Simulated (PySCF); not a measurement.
# SnH2Cl (SMILES [Cl][SnH2]): USVWN5/STO-3G

What is the energy change on altering one bond length of SnH2Cl at USVWN5/STO-3G? 

The results are computed with PySCF 2.14.0.

7 further runs of the same task are left out: 1 that didn't finish, 6 set aside as unsound or not needed.

## 1. Starting point

SnH2Cl has 4 atoms, charge 0, and is taken as a doublet. As SMILES, `[Cl][SnH2]`. Geometry: relaxed at PBE0-D4/def2-TZVP.

Bond lengths: Cl1–Sn2 2.343 Å, Sn2–H3 1.723 Å, Sn2–H4 1.723 Å. Angles: Cl1–Sn2–H3 105.0°, Cl1–Sn2–H4 105.0°, H3–Sn2–H4 111.9°.

## 2. A single-point energy at USVWN5/STO-3G

The input, geometry.xyz:

```xyz
4
ClH2Sn
Cl    -1.882600     0.398400    -0.585000
Sn     0.380000    -0.179600    -0.397100
H      0.412500    -1.500000     0.709600
H      1.145500     1.221000     0.252100
```

The input, run.py:

```python
from pyscf import gto, dft

mol = gto.M(
    atom='geometry.xyz',
    verbose=3,
    max_memory=1860,
    basis='sto-3g',
    spin=1,
)

ks = dft.UKS(mol, xc='svwn')
ks.conv_tol = 1e-10
ks.grids.level = 5
ks.kernel()
if not ks.converged:
    ks = ks.newton().run(ks.mo_coeff, ks.mo_occ)

energy = ks.e_tot
print('E(%s) = %.9f' % ('SVWN5', energy))
```

Command:

```
OMP_NUM_THREADS=1 python run.py
```

Output:

```text
converged SCF energy = -6414.42476583401  <S^2> = 0.75048684  2S+1 = 2.0004868
E(SVWN5) = -6414.424765834
```

Wall time 3.6 s (1 thread of Arm Neoverse V2, shared host); peak memory 0.17 GiB.

## 3. The distorted shape at the same level

The input, job.py:

```python
from pyscf import gto, dft

mol = gto.M(
    atom='''
Cl    -3.631300     3.747155    -3.615167
Sn     0.644395     2.654893    -3.260087
H      0.779512    -2.834589     1.340950
H      2.090980     5.301644    -2.033277
''',
    verbose=4,
    unit='bohr',
    basis='sto-3g',
    max_memory=1860,
    spin=1,
)

mf = dft.UKS(mol)
mf.xc = 'svwn'
mf.grids.level = 5
mf.conv_tol = 1e-10
mf.kernel()
if not mf.converged:
    mf = mf.newton().run(mf.mo_coeff, mf.mo_occ)

e_final = mf.e_tot
print('E(%s) = %.9f' % ('SVWN5', e_final))
```

Command:

```
OMP_NUM_THREADS=1 python job.py
```

Output:

```text
PySCF version 2.14.0

[INPUT] num. atoms = 4
[INPUT] num. electrons = 69
[INPUT] charge = 0
[INPUT] spin (= nelec alpha-beta = 2S) = 1
[INPUT] symmetry False subgroup None
[INPUT] Mole.unit = bohr
[INPUT] Symbol           X                Y                Z      unit          X                Y                Z       unit  Magmom
[INPUT]  1 Cl    -1.921601206014   1.982909031785  -1.913063990070 AA   -3.631300000000   3.747155000000  -3.615167000000 Bohr   0.0
[INPUT]  2 Sn     0.340999148831   1.404908873031  -1.725163746017 AA    0.644395000000   2.654893000000  -3.260087000000 Bohr   0.0
[INPUT]  3 H      0.412499986039  -1.499999901125   0.709600180983 AA    0.779512000000  -2.834589000000   1.340950000000 Bohr   0.0
[INPUT]  4 H      1.106498964490   2.805509185211  -1.075963851888 AA    2.090980000000   5.301644000000  -2.033277000000 Bohr   0.0

nuclear repulsion = 219.02811192047
number of shells = 18
number of NR pGTOs = 114
number of NR cGTOs = 38
basis = sto-3g
ecp = {}

******** <class 'pyscf.dft.uks.UKS'> ********
method = UKS
initial guess = minao
damping factor = 0
level_shift factor = 0
DIIS = <class 'pyscf.scf.diis.CDIIS'>
diis_start_cycle = 1
diis_space = 8
diis_damp = 0
SCF conv_tol = 1e-10
SCF conv_tol_grad = None
SCF max_cycles = 50
direct_scf = True
direct_scf_tol = 1e-13
number electrons alpha = 35  beta = 34
XC library pyscf.dft.libxc version 7.0.0
    S. Lehtola, C. Steigemann, M. J.T. Oliveira, and M. A.L. Marques.,  SoftwareX 7, 1–5 (2018)
XC functionals = svwn
    P. A. M. Dirac.,  Math. Proc. Cambridge Philos. Soc. 26, 376 (1930)
    F. Bloch.,  Z. Phys. 57, 545 (1929)
    S. H. Vosko, L. Wilk, and M. Nusair.,  Can. J. Phys. 58, 1200 (1980)
radial grids:
    Treutler-Ahlrichs [JCP 102, 346 (1995); DOI:10.1063/1.469408] (M4) radial grids

becke partition: Becke, JCP 88, 2547 (1988); DOI:10.1063/1.454033
pruning grids: <function nwchem_prune>
grids dens level: 5
symmetrized grids: False
atomic radii adjust function: <function treutler_atomic_radii_adjust>
small_rho_cutoff = 0
Set gradient conv threshold to 1e-05
tot grids = 137136
init E= -6397.71702728694
[... the frontier-level lines of each cycle are left out ...]

cycle= 1 E= -6413.81977104192  delta_E= -16.1  |g|= 0.233  |ddm|= 1.92
cycle= 2 E= -6413.78147447619  delta_E= 0.0383  |g|= 0.281  |ddm|= 2.46
cycle= 3 E= -6414.16780353702  delta_E= -0.386  |g|= 0.197  |ddm|=  2.1
cycle= 4 E= -6414.26240973288  delta_E= -0.0946  |g|= 0.0477  |ddm|= 0.764
cycle= 5 E= -6414.26951634647  delta_E= -0.00711  |g|= 0.0236  |ddm|= 0.346
cycle= 6 E= -6414.27078728905  delta_E= -0.00127  |g|= 0.0103  |ddm|= 0.152
cycle= 7 E= -6414.27086061709  delta_E= -7.33e-05  |g|= 0.00612  |ddm|= 0.084
cycle= 8 E= -6414.27098182601  delta_E= -0.000121  |g|= 0.000956  |ddm|= 0.0517
cycle= 9 E= -6414.2709848629  delta_E= -3.04e-06  |g|= 0.000182  |ddm|= 0.0081
cycle= 10 E= -6414.27098531647  delta_E= -4.54e-07  |g|= 8.61e-05  |ddm|= 0.00416
cycle= 11 E= -6414.27098551509  delta_E= -1.99e-07  |g|= 3.98e-05  |ddm|= 0.00383
cycle= 12 E= -6414.27098554361  delta_E= -2.85e-08  |g|= 1.27e-05  |ddm|= 0.00161
cycle= 13 E= -6414.27098554553  delta_E= -1.93e-09  |g|= 1.84e-06  |ddm|= 0.000464
cycle= 14 E= -6414.27098554556  delta_E= -2.18e-11  |g|= 2.7e-07  |ddm|= 5.82e-05
Extra cycle  E= -6414.27098554557  delta_E= -1.27e-11  |g|= 4.15e-07  |ddm|= 2.52e-06
converged SCF energy = -6414.27098554557  <S^2> = 0.75184034  2S+1 = 2.0018395
E(SVWN5) = -6414.270985546
```

Run time: 5.1 s. Hardware: 1 thread of Arm Neoverse V2, shared host; peak memory 0.16 GiB.

## 4. Results

At USVWN5/STO-3G:

| quantity | value |
| --- | --- |
| first shape: total energy | -6414.42477 Eh |
| first shape: dipole moment | 2.89 D |
| first shape: HOMO energy (highest over α and β) | -2.67 eV |
| first shape: LUMO energy (lowest over α and β) | -1.51 eV |
| first shape: ⟨S²⟩ | 0.750 |
| distorted shape: total energy | -6414.27099 Eh |
| distorted shape: dipole moment | 2.31 D |
| distorted shape: HOMO energy (highest over α and β) | -2.51 eV |
| distorted shape: LUMO energy (lowest over α and β) | -1.04 eV |
| distorted shape: ⟨S²⟩ | 0.752 |
| energy change with the Sn2–H3 bond stretched from 1.723 to 3.791 Å | 4.185 eV |

In words: With the Sn2–H3 bond stretched from 1.723 to 3.791 Å the energy rises by 4.18 eV (96 kcal/mol). The first shape isn't relaxed at this level, so the change isn't measured from a minimum. The minimal basis adds a large error of its own. Relativity is left out (first shape) although the molecule holds a heavy atom. Mulliken charges (distorted shape) run from -0.34 on Cl1 to +0.46 on Sn2; they depend strongly on the basis. Relativity is left out (distorted shape) although the molecule holds a heavy atom.
